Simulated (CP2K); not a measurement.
**PBE/DZVP-MOLOPT-SR-GTH (core potential) run of CH6Ge (methyl germane)**

What is the vertical ionisation energy of CH6Ge (methyl germane) at PBE/DZVP-MOLOPT-SR-GTH (core potential)? 

Program for the calculation: CP2K 2026.2.

2 further runs of the same task are left out: 2 set aside as unsound or not needed.

**Measured values to compare with.**

From NIST CCCBDB, for the gas: dipole moment 0.64 D.

The results are compared with them further down.

**1. The structure to begin with**

CH6Ge has 8 atoms, charge 0, and is taken as a singlet. SMILES: `[CH3][GeH3]`. Geometry: relaxed at PBE0-D4/def2-TZVP.

Bond lengths: C1–Ge2 1.953 Å, C1–H3 1.090 Å, C1–H4 1.090 Å, C1–H5 1.091 Å, Ge2–H6 1.539 Å, Ge2–H7 1.539 Å, Ge2–H8 1.539 Å. Some angles: C1–Ge2–H6 110.4°, C1–Ge2–H7 110.4°, C1–Ge2–H8 110.4°, Ge2–C1–H3 110.3°, Ge2–C1–H4 110.3°, Ge2–C1–H5 110.3°, H6–Ge2–H7 108.5°, H6–Ge2–H8 108.5°, H7–Ge2–H8 108.5°, H3–C1–H4 108.6°.

**2. A single-point energy at PBE/DZVP-MOLOPT-SR-GTH (core potential)**

Contents of gas.inp:

```
&GLOBAL
  PROJECT gas
  RUN_TYPE ENERGY
  PRINT_LEVEL MEDIUM
&END

&FORCE_EVAL
  METHOD Quickstep
  &DFT
    BASIS_SET_FILE_NAME BASIS_MOLOPT
    POTENTIAL_FILE_NAME GTH_POTENTIALS
    # Quickstep
    &QS
      METHOD GPW
      EPS_DEFAULT 1.0E-10
    &END
    # real-space grids
    &MGRID
      CUTOFF 400
      REL_CUTOFF 50
      NGRIDS 4
    &END
    &POISSON
      PERIODIC NONE
      POISSON_SOLVER MULTIPOLE
    &END
    &SCF
      SCF_GUESS ATOMIC
      EPS_SCF 1.0E-06
      MAX_SCF 150
      ADDED_MOS 10
      &DIAGONALIZATION
        ALGORITHM STANDARD
      &END
      &MIXING
        METHOD BROYDEN_MIXING
        ALPHA 0.2
        NBUFFER 8
      &END
    &END
    &XC
      &XC_FUNCTIONAL PBE
      &END
    &END
    # extra output
    &PRINT
      &MOMENTS
        PERIODIC F
        REFERENCE COM
        MAX_MOMENT 1
      &END
      &MO ON
        ENERGIES T
        OCCUPATION_NUMBERS T
        NDIGITS 6
        &EACH
          QS_SCF 0
        &END
        ADD_LAST NUMERIC
      &END
      &HIRSHFELD OFF
      &END
    &END
  &END
  &SUBSYS
    # vacuum box
    &CELL
      ABC 10.2 9.5 10.4
      PERIODIC NONE
    &END
    &COORD
      C      4.575600     5.114800     4.156550
      Ge     5.183400     4.742600     5.974650
      H      3.506400     5.328700     4.151450
      H      5.105300     5.976700     3.749550
      H      4.761900     4.255100     3.511950
      H      4.917200     5.952700     6.888050
      H      6.693600     4.444900     5.985650
      H      4.440800     3.523300     6.550050
    &END
    &KIND C
      BASIS_SET DZVP-MOLOPT-SR-GTH-q4
      POTENTIAL GTH-PBE-q4
    &END
    &KIND Ge
      BASIS_SET DZVP-MOLOPT-SR-GTH-q4
      POTENTIAL GTH-PBE-q4
    &END
    &KIND H
      BASIS_SET DZVP-MOLOPT-SR-GTH-q1
      POTENTIAL GTH-PBE-q1
    &END
  &END
&END
```

Command:

```bash
OMP_NUM_THREADS=1 cp2k.psmp -i gas.inp -o gas.out
```

The program printed:

```text
CP2K| version string:                                       CP2K version 2026.2
[...]
 GLOBAL| Method name                                                        CP2K
[...]
 GLOBAL| Run type                                                         ENERGY
[...]
 DFT| Spin restricted Kohn-Sham (RKS) calculation                            RKS
 DFT| Multiplicity                                                             1
[...]
 DFT| Charge                                                                   0
[...]
 FUNCTIONAL| PBE:
 QS| Method:                                                                 GPW
[...]
 QS| Density cutoff [a.u.]:                                                200.0
[...]
 QS| Relative density cutoff [a.u.]:                                        25.0
[...]
                             - Atoms:                                          8
[...]
                             - Spherical basis functions:                     56
[...]
 Number of electrons:                                                         14
[...]
     1 NoMix/Diag. 0.20E+00    1.0     0.95830843       -12.2354417106 -1.22E+01
[...]
    19 Broy./Diag. 0.20E+00    1.2     0.00000021       -13.1231347945 -2.51E-06
  *** SCF run converged in    19 steps ***
[...]
  Overlap energy of the core charge distribution:               0.00000276717187
  Self energy of the core charge distribution:                -30.15621588068906
  Core Hamiltonian energy:                                      9.17215740054665
  Hartree energy:                                              12.89223300241036
  Exchange-correlation energy:                                 -5.03131208394949
  Total energy:                                               -13.12313479450967
[...]
                     Mulliken Population Analysis
 #  Atom  Element  Kind  Atomic population                           Net charge
       1     C        1          4.421074                             -0.421074
       2     Ge       2          4.026417                             -0.026417
       3     H        3          0.920944                              0.079056
       4     H        3          0.920882                              0.079118
       5     H        3          0.920848                              0.079152
       6     H        3          0.929953                              0.070047
       7     H        3          0.929887                              0.070113
       8     H        3          0.929995                              0.070005
 # Total charge                             14.000000                 -0.000000
[...]
  Dipole moment [Debye]
    X= -0.1092403E+00 Y=  0.6853994E-01 Z= -0.3358291E+00  Total=      0.3597393
 ENERGY| Total FORCE_EVAL ( QS ) energy [hartree]            -13.123134794509674
[...]
```

Wall time 24 s (1 thread of Arm Neoverse V2, shared host); peak memory 1.4 GiB.

**3. The doublet cation at the same level**

Contents of job.inp:

```
&GLOBAL
 PROJECT job
 RUN_TYPE ENERGY
 PRINT_LEVEL MEDIUM
&END

&FORCE_EVAL
 METHOD Quickstep
 &DFT
  BASIS_SET_FILE_NAME BASIS_MOLOPT
  POTENTIAL_FILE_NAME GTH_POTENTIALS
  CHARGE 1
  MULTIPLICITY 2
  UKS T
  # Quickstep
  &QS
   METHOD GPW
   EPS_DEFAULT 1.0E-10
  &END
  # real-space grids
  &MGRID
   CUTOFF 400
   REL_CUTOFF 50
   NGRIDS 4
  &END
  &POISSON
   PERIODIC NONE
   POISSON_SOLVER MULTIPOLE
  &END
  &SCF
   SCF_GUESS ATOMIC
   EPS_SCF 1.0E-06
   MAX_SCF 50
   &OT
    MINIMIZER DIIS
    PRECONDITIONER FULL_SINGLE_INVERSE
   &END
   &OUTER_SCF
    EPS_SCF 1.0E-06
    MAX_SCF 8
   &END
  &END
  # exchange and correlation
  &XC
   &XC_FUNCTIONAL PBE
   &END
  &END
  # extra output
  &PRINT
   &MOMENTS
    PERIODIC F
    REFERENCE COM
    MAX_MOMENT 1
   &END
   &MO_CUBES
    NLUMO 3
    NHOMO -1
    WRITE_CUBE F
   &END
   &HIRSHFELD OFF
   &END
  &END
 &END
 # structure
 &SUBSYS
  # vacuum box
  &CELL
   ABC 10.2 9.5 10.4
   PERIODIC NONE
  &END
  &COORD
   C     -0.310900     0.190300    -0.971400
   Ge     0.296900    -0.181900     0.846700
   H     -1.380100     0.404200    -0.976500
   H      0.218800     1.052200    -1.378400
   H     -0.124600    -0.669400    -1.616000
   H      0.030700     1.028200     1.760100
   H      1.807100    -0.479600     0.857700
   H     -0.445700    -1.401200     1.422100
  &END
  &TOPOLOGY
   &CENTER_COORDINATES
   &END
  &END
  &KIND C
   BASIS_SET DZVP-MOLOPT-SR-GTH-q4
   POTENTIAL GTH-PBE-q4
  &END
  &KIND Ge
   BASIS_SET DZVP-MOLOPT-SR-GTH-q4
   POTENTIAL GTH-PBE-q4
  &END
  &KIND H
   BASIS_SET DZVP-MOLOPT-SR-GTH-q1
   POTENTIAL GTH-PBE-q1
  &END
 &END
&END
```

Command:

```bash
OMP_NUM_THREADS=1 cp2k.psmp job.inp > job.out
```

The program printed (excerpt; [...] marks lines left out):

```text
CP2K| version string:                                       CP2K version 2026.2
[...]
 GLOBAL| Method name                                                        CP2K
[...]
 GLOBAL| Run type                                                         ENERGY
[...]
 DFT| Spin unrestricted (spin-polarized) Kohn-Sham calculation               UKS
 DFT| Multiplicity                                                             2
[...]
 DFT| Charge                                                                   1
[...]
 FUNCTIONAL| PBE:
 QS| Method:                                                                 GPW
[...]
 QS| Density cutoff [a.u.]:                                                200.0
[...]
 QS| Relative density cutoff [a.u.]:                                        25.0
[...]
                             - Atoms:                                          8
[...]
                             - Spherical basis functions:                     56
[...]
 Number of electrons:                                                          7
[...]
     1 OT DIIS     0.80E-01    1.6     0.12036846       -11.7767829396 -1.18E+01
[...]
    48 OT DIIS     0.80E-01    1.8     0.00000090       -12.7246844804 -7.43E-10
  *** SCF run converged in    48 steps ***
[...]
  Overlap energy of the core charge distribution:               0.00000276717187
  Self energy of the core charge distribution:                -30.15621588068906
  Core Hamiltonian energy:                                      8.88434427284413
  Hartree energy:                                              13.25571135336886
  Exchange-correlation energy:                                 -4.70852699313870
  Total energy:                                               -12.72468448044290
[...]
                     Mulliken Population Analysis
 #  Atom  Element  Kind  Atomic population (alpha,beta) Net charge  Spin moment
       1     C        1         2.304058     1.937892    -0.241950     0.366166
       2     Ge       2         1.905564     1.617467     0.476969     0.288097
       3     H        3         0.446515     0.423138     0.130347     0.023377
       4     H        3         0.432120     0.443716     0.124164    -0.011596
[...]
  Dipole moment [Debye]
    X= -0.3431039E+00 Y=  0.4846423E+00 Z= -0.1496180E+01  Total=      1.6097063
[...]
 HOMO - LUMO gap [eV] :    0.048791
 ENERGY| Total FORCE_EVAL ( QS ) energy [hartree]            -12.724684480442901
[...]
```

Wall time 84 s (1 thread of Arm Neoverse V2, shared host); peak memory 0.98 GiB.

**4. Results**

At PBE/DZVP-MOLOPT-SR-GTH (core potential):

```
                                          quantity         value
                       singlet CH6Ge: total energy  -13.12313 Eh
                      singlet CH6Ge: dipole moment        0.36 D
                        singlet CH6Ge: HOMO energy      -7.41 eV
                        singlet CH6Ge: LUMO energy       1.36 eV
                      singlet CH6Ge: HOMO–LUMO gap       8.77 eV
                      doublet cation: total energy  -12.72468 Eh
doublet cation: HOMO energy (highest over α and β)     -14.21 eV
 doublet cation: LUMO energy (lowest over α and β)     -14.16 eV
                              doublet cation: ⟨S²⟩         0.754
vertical ionisation energy (to the doublet cation)     10.842 eV
```

Removing an electron at fixed nuclei costs 10.84 eV (250 kcal/mol). The negative HOMO energy of the first species, 7.41 eV, lies 3.43 eV below that difference. At PBE/DZVP-MOLOPT-SR-GTH: The measured dipole moment is 0.64 D (NIST CCCBDB); the computed value is 0.28 D (44 %) too low.
